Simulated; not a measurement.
# CH₃BClNOTe: one molecule under many settings

Aim: run CH₃BClNOTe under a spread of inputs, and see what each costs and gives.

Method: the settings change from run to run; program: unnamed code, Gaussian basis.

## 1. The relaxed structure

The structure was relaxed beforehand with PBE0-D4/def2-TZVP. Te takes a core potential in def2 sets; no spin-orbit term is included.

SMILES `OC1([TeH])NB1Cl`, 9 atoms, charge 0, spin multiplicity 1.

Atoms are counted from 1 here; the program's logs count them from 0.

Bond lengths: O1–C2 1.396 Å, O1–H7 0.962 Å, C2–Te3 2.166 Å, C2–N4 1.433 Å, C2–B5 1.551 Å, Te3–H8 1.661 Å, N4–B5 1.351 Å, N4–H9 1.007 Å, B5–Cl6 1.718 Å. Angles: C2–O1–H7 108.0°, O1–C2–Te3 112.6°, O1–C2–N4 112.8°, O1–C2–B5 122.1°, Te3–C2–N4 119.6°, Te3–C2–B5 122.4°, N4–C2–B5 53.6°, C2–Te3–H8 93.2°, C2–N4–B5 67.6°, C2–N4–H9 134.3°, B5–N4–H9 158.0°, C2–B5–N4 58.7°, C2–B5–Cl6 155.9°, N4–B5–Cl6 145.3°.

As a file:

```xyz
9

O    -0.2179   -1.2818    0.8197
C    -0.1085   -0.1810   -0.0310
Te    0.8486   -0.6750   -1.9097
N     0.2636    1.0195    0.6584
B    -0.9842    1.0872    0.1463
Cl   -2.3997    2.0499   -0.0034
H    -0.5627   -2.0196    0.3074
H     2.1656   -1.3613   -1.1661
H     1.0836    1.3159    1.1613
```

## 2. RPBE/def2-mTZVP

This run has atoms shaken by 0.03 Å.

in.yaml

```yaml
crystal:
  periodic: [false, false, false]
  atoms:
    - {symbol: O, position_ang: [-0.270455, -1.294846, 0.885650]}
    - {symbol: C, position_ang: [-0.105666, -0.232445, -0.105535]}
    - {symbol: Te, position_ang: [0.845292, -0.694288, -1.925712]}
    - {symbol: N, position_ang: [0.247915, 1.016844, 0.667672]}
    - {symbol: B, position_ang: [-1.010285, 1.083947, 0.203308]}
    - {symbol: Cl, position_ang: [-2.422161, 2.036257, -0.039294]}
    - {symbol: H, position_ang: [-0.606734, -2.028332, 0.289097]}
    - {symbol: H, position_ang: [2.170057, -1.345505, -1.165874]}
    - {symbol: H, position_ang: [1.105935, 1.282871, 1.106537]}
basis:
  gaussian: {orbitals: def2-mTZVP}
hamiltonian: {xc: {name: RPBE}}
```

The run is started by

```sh
dft run in.yaml --threads 4 --pin off --events-out ev --progress --plain --max-ram 10444MiB
```

The program printed:

```text
Functional definition: RPBE
  name "RPBE"
  cite "Hammer, Hansen & Nørskov, Phys. Rev. B 59, 7413 (1999) doi:10.1103/PhysRevB.59.7413"
  cite "Perdew, Burke & Ernzerhof, Phys. Rev. Lett. 77, 3865 (1996) doi:10.1103/PhysRevLett.77.3865"
  parameter kappa = 0.804
  parameter beta = 0.06672455060314922
  exchange = rpbe_x(kappa = kappa, mu = beta*pi^2/3)
  correlation = pbe_c(beta = beta)
1369 factors; their error is unknown
mean field evaluation 1: about -25102.3403 eV, gradient 8.5e1 eV
mean field evaluation 2: about -24944.3102 eV, gradient 2.3e2 eV
mean field evaluation 4: about -25114.5639 eV, gradient 3.9e1 eV
mean field evaluation 8: about -25117.4283 eV, gradient 4.6e-1 eV
mean field evaluation 16: about -25117.2818 eV, gradient 1.8e-3 eV
mean field -25117.28178235 eV, -923.0430803962 hartree, gradient 6.5e-5 eV, S^2 0.000000; 0 other end points of the search recorded, 0 dependent functions left out
reference -25117.28182613 eV, -923.0430820051 hartree; 35, 35 occupied and 113, 113 virtual orbitals, 1369 factors
Total energy: -25117.28182613 eV, -923.0430820051 hartree
```

Wall time 1.4 s (4 threads of Arm Neoverse V2, shared host).

## 3. CAM-B3LYP/def2-SVP

Options: multiplicity 3, high accuracy.

in.yaml

```yaml
crystal:
  periodic: [false, false, false]
  atoms:
    - {symbol: O, position_ang: [-0.217935, -1.281768, 0.819727]}
    - {symbol: C, position_ang: [-0.108505, -0.180951, -0.031032]}
    - {symbol: Te, position_ang: [0.848615, -0.675005, -1.909728]}
    - {symbol: N, position_ang: [0.263625, 1.019461, 0.658439]}
    - {symbol: B, position_ang: [-0.984180, 1.087185, 0.146271]}
    - {symbol: Cl, position_ang: [-2.399731, 2.049850, -0.003438]}
    - {symbol: H, position_ang: [-0.562683, -2.019636, 0.307394]}
    - {symbol: H, position_ang: [2.165648, -1.361343, -1.166075]}
    - {symbol: H, position_ang: [1.083649, 1.315907, 1.161342]}
basis:
  gaussian: {orbitals: def2-SVP}
magnetization: {spin_polarized: true, initial_magnetization: 2}
hamiltonian: {xc: {name: CAM-B3LYP}}
accuracy: high
output: {forces: true}
```

Same command.

The program printed, shortened:

```text
Functional definition: CAM-B3LYP
  name "CAM-B3LYP"
  cite "Yanai, Tew & Handy, Chem. Phys. Lett. 393, 51 (2004) doi:10.1016/j.cplett.2004.06.011"
  cite "Iikura, Tsuneda, Yanai & Hirao, J. Chem. Phys. 115, 3540 (2001) doi:10.1063/1.1383587"
  cite "Becke, Phys. Rev. A 38, 3098 (1988) doi:10.1103/PhysRevA.38.3098"
  cite "Lee, Yang & Parr, Phys. Rev. B 37, 785 (1988) doi:10.1103/PhysRevB.37.785"
  cite "Vosko, Wilk & Nusair, Can. J. Phys. 58, 1200 (1980) doi:10.1139/p80-159"
[...]
  # Exact exchange under (alpha + beta erf(omega r))/r, Becke's under what is left of 1/r.
[...]
2716 factors; integrals over basis functions are off by at most 8.6e-9 eV
492 factors; integrals over basis functions are off by at most 2.3e-9 eV
[...]
mean field -25101.00489028 eV, -922.4449156458 hartree, gradient 5.8e-8 eV, S^2 2.006726; 4 other end points of the search recorded, 0 dependent functions left out
[...]
Total energy: -25101.00491005 eV, -922.4449163720 hartree
Atom 0 at    -0.217935    -1.281768     0.819727 Å, force     0.039615    -0.083153     0.325908 eV/Å
Atom 1 at    -0.108505    -0.180951    -0.031032 Å, force    -0.034467    -0.248668     2.068213 eV/Å
Atom 2 at     0.848615    -0.675005    -1.909728 Å, force    -0.474053     0.519449    -4.171609 eV/Å
Atom 3 at     0.263625     1.019461     0.658439 Å, force    -0.029754     0.250709    -0.027142 eV/Å
Atom 4 at    -0.984180     1.087185     0.146271 Å, force    -0.072547    -0.036398    -0.153458 eV/Å
Atom 5 at    -2.399731     2.049850    -0.003438 Å, force    -0.251020     0.193451     0.028278 eV/Å
Atom 6 at    -0.562683    -2.019636     0.307394 Å, force    -0.192998    -0.188978     0.015781 eV/Å
Atom 7 at     2.165648    -1.361343    -1.166075 Å, force     0.796037    -0.502130     1.728982 eV/Å
Atom 8 at     1.083649     1.315907     1.161342 Å, force     0.219187     0.095718     0.185047 eV/Å
Dipole moment:     0.161259    -0.021071     0.073618 e Å
```

Run time: 17 s. Hardware: 4 threads of Arm Neoverse V2, shared host; peak memory 0.96 GiB.

Largest force 4.230 eV/Å, dipole 0.86 D, ⟨S²⟩ 2.007.

## 4. B97/def2-TZVP

This run has unrestricted orbitals.

Edit in.yaml of step 3 so:

```diff
@@ -13,6 +13,4 @@
 basis:
-  gaussian: {orbitals: def2-SVP}
-magnetization: {spin_polarized: true, initial_magnetization: 2}
-hamiltonian: {xc: {name: CAM-B3LYP}}
-accuracy: high
-output: {forces: true}
+  gaussian: {orbitals: def2-TZVP}
+magnetization: {spin_polarized: true, initial_magnetization: 0}
+hamiltonian: {xc: {name: B97}}
```

The command is unchanged.

The program printed, shortened:

```text
Functional definition: B97
  name "B97"
  cite "Becke, J. Chem. Phys. 107, 8554 (1997) doi:10.1063/1.475007"
[...]
      + integral(e_c_pw_opposite_spin*poly(b97_u_opposite, cos0, cos1, cos2))
1466 factors; their error is unknown
[...]
mean field -25115.21149259 eV, -922.9669986509 hartree, gradient 6.4e-5 eV, S^2 0.000000; 0 other end points of the search recorded, 0 dependent functions left out
reference -25115.21151969 eV, -922.9669996468 hartree; 35, 35 occupied and 194, 194 virtual orbitals, 1466 factors
Total energy: -25115.21151969 eV, -922.9669996468 hartree
```

Wall time 12 s (4 threads of Arm Neoverse V2, shared host); peak memory 1 GiB.

⟨S²⟩ 0.000.

## 5. B97/STO-3G

Options: charge +1, multiplicity 2.

Edit in.yaml of step 4 so:

```diff
@@ -13,4 +13,6 @@
 basis:
-  gaussian: {orbitals: def2-TZVP}
-magnetization: {spin_polarized: true, initial_magnetization: 0}
+  gaussian: {orbitals: STO-3G}
+total_charge: 1
+magnetization: {spin_polarized: true, initial_magnetization: 1}
 hamiltonian: {xc: {name: B97}}
+output: {forces: true}
```

Launched as before.

The program printed, shortened:

```text
Functional definition: B97
  name "B97"
  cite "Becke, J. Chem. Phys. 107, 8554 (1997) doi:10.1063/1.475007"
[...]
      + integral(e_c_pw_opposite_spin*poly(b97_u_opposite, cos0, cos1, cos2))
714 factors; integrals over basis functions are off by at most 5.9e-5 eV
[...]
mean field -195817.25159958 eV, -7196.1512665843 hartree, gradient 2.8e-5 eV, S^2 0.753175; 3 other end points of the search recorded, 0 dependent functions left out
[...]
reference -195817.25161503 eV, -7196.1512671522 hartree; 49, 48 occupied and 10, 11 virtual orbitals, 714 factors
Total energy: -195817.25161503 eV, -7196.1512671522 hartree
Atom 0 at    -0.217935    -1.281768     0.819727 Å, force     1.603477     1.184070     3.124696 eV/Å
Atom 1 at    -0.108505    -0.180951    -0.031032 Å, force     0.625217    -0.638029    -1.477936 eV/Å
Atom 2 at     0.848615    -0.675005    -1.909728 Å, force     0.307800    -0.291594    -0.973926 eV/Å
Atom 3 at     0.263625     1.019461     0.658439 Å, force    -0.965523     0.427413    -0.173552 eV/Å
Atom 4 at    -0.984180     1.087185     0.146271 Å, force    -1.118910     1.611854     0.490932 eV/Å
Atom 5 at    -2.399731     2.049850    -0.003438 Å, force    -0.586582     0.155962    -0.201036 eV/Å
Atom 6 at    -0.562683    -2.019636     0.307394 Å, force    -1.703814    -2.997702    -2.037929 eV/Å
Atom 7 at     2.165648    -1.361343    -1.166075 Å, force     0.110873    -0.196383     0.144746 eV/Å
Atom 8 at     1.083649     1.315907     1.161342 Å, force     1.727463     0.744408     1.104006 eV/Å
Dipole moment:     0.564369    -0.512940     0.420408 e Å
```

Wall time 7 s (4 threads of Arm Neoverse V2, shared host); peak memory 0.35 GiB.

Largest force 4.005 eV/Å, ⟨S²⟩ 0.753.

## 6. wB97X-V/def2-TZVPD

Options: high accuracy.

Edit in.yaml of step 5 so:

```diff
@@ -13,6 +13,5 @@
 basis:
-  gaussian: {orbitals: STO-3G}
-total_charge: 1
-magnetization: {spin_polarized: true, initial_magnetization: 1}
-hamiltonian: {xc: {name: B97}}
+  gaussian: {orbitals: def2-TZVPD}
+hamiltonian: {xc: {name: wB97X-V}}
+accuracy: high
 output: {forces: true}
```

Launched as before.

The program printed, shortened:

```text
Functional definition: wB97X-V
  name "wB97X-V"
  cite "Mardirossian & Head-Gordon, Phys. Chem. Chem. Phys. 16, 9904 (2014) doi:10.1039/C3CP54374A"
  cite "Becke, J. Chem. Phys. 107, 8554 (1997) doi:10.1063/1.475007"
  cite "Vydrov & Van Voorhis, J. Chem. Phys. 133, 244103 (2010) doi:10.1063/1.3521275"
[...]
      + integral(e_c_pw_opposite_spin*poly(b97_u_opposite, cos0, cos1)) + vv10(b, c)
4723 factors; integrals over basis functions are off by at most 3.8e-9 eV
748 factors; integrals over basis functions are off by at most 2.0e-9 eV
[...]
mean field -25113.85300456 eV, -922.9170751365 hartree, gradient 6.4e-8 eV, S^2 0.000000; 0 other end points of the search recorded, 0 dependent functions left out
[...]
reference -25113.85300424 eV, -922.9170751247 hartree; 35, 35 occupied and 248, 248 virtual orbitals, 4723 factors
Total energy: -25113.85300424 eV, -922.9170751247 hartree
Atom 0 at    -0.217935    -1.281768     0.819727 Å, force    -0.035753    -0.249203     0.220765 eV/Å
Atom 1 at    -0.108505    -0.180951    -0.031032 Å, force     0.099342     0.057874    -0.557318 eV/Å
Atom 2 at     0.848615    -0.675005    -1.909728 Å, force     0.030904    -0.010261     0.245826 eV/Å
Atom 3 at     0.263625     1.019461     0.658439 Å, force     0.168044     0.217116     0.159041 eV/Å
Atom 4 at    -0.984180     1.087185     0.146271 Å, force    -0.017733    -0.057585     0.017748 eV/Å
Atom 5 at    -2.399731     2.049850    -0.003438 Å, force    -0.142080     0.090840    -0.020892 eV/Å
Atom 6 at    -0.562683    -2.019636     0.307394 Å, force    -0.038063    -0.095755     0.009815 eV/Å
Atom 7 at     2.165648    -1.361343    -1.166075 Å, force    -0.089296     0.054170    -0.065266 eV/Å
Atom 8 at     1.083649     1.315907     1.161342 Å, force     0.024635    -0.007197    -0.009720 eV/Å
Dipole moment:     0.161153     0.030545     0.055712 e Å
```

Wall time 86 s (4 threads of Arm Neoverse V2, shared host); peak memory 3.3 GiB.

Largest force 0.569 eV/Å, dipole 0.83 D.

## 7. PBEsol/ANO-RCC-VTZP

Options: a grid of angular degree 23, D4 dispersion.

Edit in.yaml of step 6 so:

```diff
@@ -13,5 +13,3 @@
 basis:
-  gaussian: {orbitals: def2-TZVPD}
-hamiltonian: {xc: {name: wB97X-V}}
-accuracy: high
-output: {forces: true}
+  gaussian: {orbitals: ANO-RCC-VTZP, final_grid: {core_spheres: 8, valence_spheres: 7, degree: 23}}
+hamiltonian: {xc: {name: PBEsol}, dispersion: d4}
```

Launched as before.

The program printed:

```text
Functional definition: PBEsol
  name "PBEsol"
  cite "Perdew et al., Phys. Rev. Lett. 100, 136406 (2008) doi:10.1103/PhysRevLett.100.136406"
  cite "Perdew, Burke & Ernzerhof, Phys. Rev. Lett. 77, 3865 (1996) doi:10.1103/PhysRevLett.77.3865"
  parent pbesol
  exchange = pbesol_x
  correlation = pbesol_c
2031 factors; their error is unknown
mean field evaluation 1: about -202576.0621 eV, gradient 8.4e1 eV
mean field evaluation 2: about -202431.3995 eV, gradient 2.3e2 eV
mean field evaluation 4: about -202588.4580 eV, gradient 3.2e1 eV
mean field evaluation 8: about -202590.3056 eV, gradient 4.4e-1 eV
mean field evaluation 16: about -202590.2675 eV, gradient 1.9e-3 eV
mean field -202590.26748098 eV, -7445.0550093106 hartree, gradient 3.9e-5 eV, S^2 0.000000; 0 other end points of the search recorded, 0 dependent functions left out
reference -202590.26755628 eV, -7445.0550120779 hartree; 49, 49 occupied and 215, 215 virtual orbitals, 2031 factors
Total energy: -202590.36344508 eV, -7445.0585359261 hartree
Relativity: scalar
```

Run time: 4.6 s. Hardware: 4 threads of Arm Neoverse V2, shared host; peak memory 0.64 GiB.

## 8. B3LYP/def2-mTZVP

Options: unrestricted orbitals.

Edit in.yaml of step 7 so:

```diff
@@ -13,3 +13,5 @@
 basis:
-  gaussian: {orbitals: ANO-RCC-VTZP, final_grid: {core_spheres: 8, valence_spheres: 7, degree: 23}}
-hamiltonian: {xc: {name: PBEsol}, dispersion: d4}
+  gaussian: {orbitals: def2-mTZVP}
+magnetization: {spin_polarized: true, initial_magnetization: 0}
+hamiltonian: {xc: {name: B3LYP}}
+output: {forces: true}
```

The command is unchanged.

The program printed, shortened:

```text
Functional definition: B3LYP
  name "B3LYP"
  cite "Stephens, Devlin, Chabalowski & Frisch, J. Phys. Chem. 98, 11623 (1994) doi:10.1021/j100096a001"
  cite "Becke, Phys. Rev. A 38, 3098 (1988) doi:10.1103/PhysRevA.38.3098"
  cite "Lee, Yang & Parr, Phys. Rev. B 37, 785 (1988) doi:10.1103/PhysRevB.37.785"
  cite "Vosko, Wilk & Nusair, Can. J. Phys. 58, 1200 (1980) doi:10.1139/p80-159"
[...]
1425 factors; integrals over basis functions are off by at most 1.0e-3 eV
[...]
mean field -25119.78099323 eV, -923.1349247022 hartree, gradient 1.8e-5 eV, S^2 0.000000; 0 other end points of the search recorded, 0 dependent functions left out
[...]
reference -25119.78127183 eV, -923.1349349404 hartree; 35, 35 occupied and 113, 113 virtual orbitals, 1425 factors
Total energy: -25119.78127183 eV, -923.1349349404 hartree
Atom 0 at    -0.217935    -1.281768     0.819727 Å, force     0.054038    -0.186577     0.432637 eV/Å
Atom 1 at    -0.108505    -0.180951    -0.031032 Å, force    -0.158141     0.184948    -0.099301 eV/Å
Atom 2 at     0.848615    -0.675005    -1.909728 Å, force     0.033066    -0.027084    -0.582904 eV/Å
Atom 3 at     0.263625     1.019461     0.658439 Å, force    -0.078200     0.231140     0.094499 eV/Å
Atom 4 at    -0.984180     1.087185     0.146271 Å, force     0.276547    -0.147549     0.070900 eV/Å
Atom 5 at    -2.399731     2.049850    -0.003438 Å, force    -0.398584     0.273579    -0.037254 eV/Å
Atom 6 at    -0.562683    -2.019636     0.307394 Å, force    -0.122697    -0.275207    -0.100187 eV/Å
Atom 7 at     2.165648    -1.361343    -1.166075 Å, force     0.219173    -0.114611     0.113882 eV/Å
Atom 8 at     1.083649     1.315907     1.161342 Å, force     0.174798     0.061360     0.107728 eV/Å
Dipole moment:     0.151379     0.029148     0.067986 e Å
```

Run time: 4.3 s. Hardware: 4 threads of Arm Neoverse V2, shared host; peak memory 0.58 GiB.

Largest force 0.584 eV/Å, dipole 0.81 D, ⟨S²⟩ 0.000.

## 9. wB97M-V/def2-mTZVPP

This run has atoms shaken by 0.08 Å, the search for lower states set to light.

in.yaml

```yaml
crystal:
  periodic: [false, false, false]
  atoms:
    - {symbol: O, position_ang: [-0.192385, -1.262074, 0.820274]}
    - {symbol: C, position_ang: [-0.152130, -0.204411, -0.006342]}
    - {symbol: Te, position_ang: [0.793068, -0.660769, -2.048000]}
    - {symbol: N, position_ang: [0.534895, 1.107940, 0.552157]}
    - {symbol: B, position_ang: [-1.008425, 1.165091, 0.039492]}
    - {symbol: Cl, position_ang: [-2.428177, 2.143423, 0.020925]}
    - {symbol: H, position_ang: [-0.663515, -1.964530, 0.368851]}
    - {symbol: H, position_ang: [2.150324, -1.424062, -1.314576]}
    - {symbol: H, position_ang: [1.113089, 1.402023, 1.234017]}
basis:
  gaussian: {orbitals: def2-mTZVPP}
hamiltonian: {xc: {name: wB97M-V}}
scf: {lower_state_search: light}
output: {forces: true}
```

Same command.

The program printed, shortened:

```text
Functional definition: wB97M-V
  name "wB97M-V"
  cite "Mardirossian & Head-Gordon, J. Chem. Phys. 144, 214110 (2016) doi:10.1063/1.4952647"
  cite "Becke, J. Chem. Phys. 107, 8554 (1997) doi:10.1063/1.475007"
  cite "Vydrov & Van Voorhis, J. Chem. Phys. 133, 244103 (2010) doi:10.1063/1.3521275"
  # Of w^i u^j: cxij and so on, Table III.
[...]
  gx(w, u) = 1 - cx + cx01*u + cx10*w
  gss(w, u) = css00 + css04*u^4 + css10*w + css20*w^2 + css43*w^4*u^3
  gos(w, u) = cos00 + cos10*w + (cos20 + cos21*u)*w^2 + (cos60 + cos61*u)*w^6
[...]
      + integral(e_c_pw_mod_opposite_spin*gos(b97_w_opposite, b97_u_opposite)) + vv10(b, c)
1579 factors; integrals over basis functions are off by at most 1.1e-3 eV
371 factors; integrals over basis functions are off by at most 1.5e-5 eV
[...]
Total energy: -25112.49038578 eV, -922.8669998199 hartree
Atom 0 at    -0.192385    -1.262074     0.820274 Å, force    -0.240376    -0.427124     0.770214 eV/Å
Atom 1 at    -0.152130    -0.204411    -0.006342 Å, force     1.759082     3.767026    -0.959180 eV/Å
Atom 2 at     0.793068    -0.660769    -2.048000 Å, force     0.327695    -0.620788     1.170499 eV/Å
Atom 3 at     0.534895     1.107940     0.552157 Å, force    -9.215525    -2.121436    -5.836705 eV/Å
Atom 4 at    -1.008425     1.165091     0.039492 Å, force     5.678610    -1.119334     2.394045 eV/Å
Atom 5 at    -2.428177     2.143423     0.020925 Å, force     0.327511    -0.207159    -0.087089 eV/Å
Atom 6 at    -0.663515    -1.964530     0.368851 Å, force    -0.132994    -0.384048    -0.088739 eV/Å
Atom 7 at     2.150324    -1.424062    -1.314576 Å, force    -0.820624     0.487473    -0.427666 eV/Å
Atom 8 at     1.113089     1.402023     1.234017 Å, force     2.316622     0.625390     3.064622 eV/Å
Dipole moment:    -0.193754    -0.035975     0.168613 e Å
```

Wall time 11 s (4 threads of Arm Neoverse V2, shared host); peak memory 0.63 GiB.

Largest force 11.113 eV/Å, dipole 1.25 D.

## 10. All runs side by side

| level | charge | multiplicity | geometry | functions | energy (eV) | time |
| --- | --- | --- | --- | --- | --- | --- |
| RPBE/def2-mTZVP | 0 | 1 | shaken | 148 | -25117.282 | 1.4 s |
| CAM-B3LYP/def2-SVP | 0 | 3 | relaxed | 115 | -25101.005 | 17 s |
| B97/def2-TZVP | 0 | 1 | relaxed | 229 | -25115.212 | 12 s |
| B97/STO-3G | 1 | 2 | relaxed | 59 | -195817.252 | 7 s |
| wB97X-V/def2-TZVPD | 0 | 1 | relaxed | 283 | -25113.853 | 86 s |
| PBEsol/ANO-RCC-VTZP | 0 | 1 | relaxed | 264 | -202590.363 | 4.6 s |
| B3LYP/def2-mTZVP | 0 | 1 | relaxed | 148 | -25119.781 | 4.3 s |
| wB97M-V/def2-mTZVPP | 0 | 1 | shaken | 164 | -25112.490 | 11 s |

## 11. Results

| quantity | value |
| --- | --- |
| runs | 8 |
| quickest | RPBE/def2-mTZVP, 1.4 s |
| slowest | wB97X-V/def2-TZVPD, 86 s |
| spread of total energies, same state and geometry | 177476.5 eV |
| dipole, same state and geometry | 0.81 to 0.83 D |

Run time spans a factor of 59, from RPBE/def2-mTZVP to wB97X-V/def2-TZVPD. Total energies of the same state differ by 177477 eV between levels (basis, cores and relativity included), so only differences within one level mean anything. At the PBE0-D4/def2-TZVP geometry and in the same state, other levels leave forces up to 0.58 eV/Å (B3LYP/def2-mTZVP), against 11.1 eV/Å where the atoms were moved. The dipole changes by 3 % between the lowest and highest value.
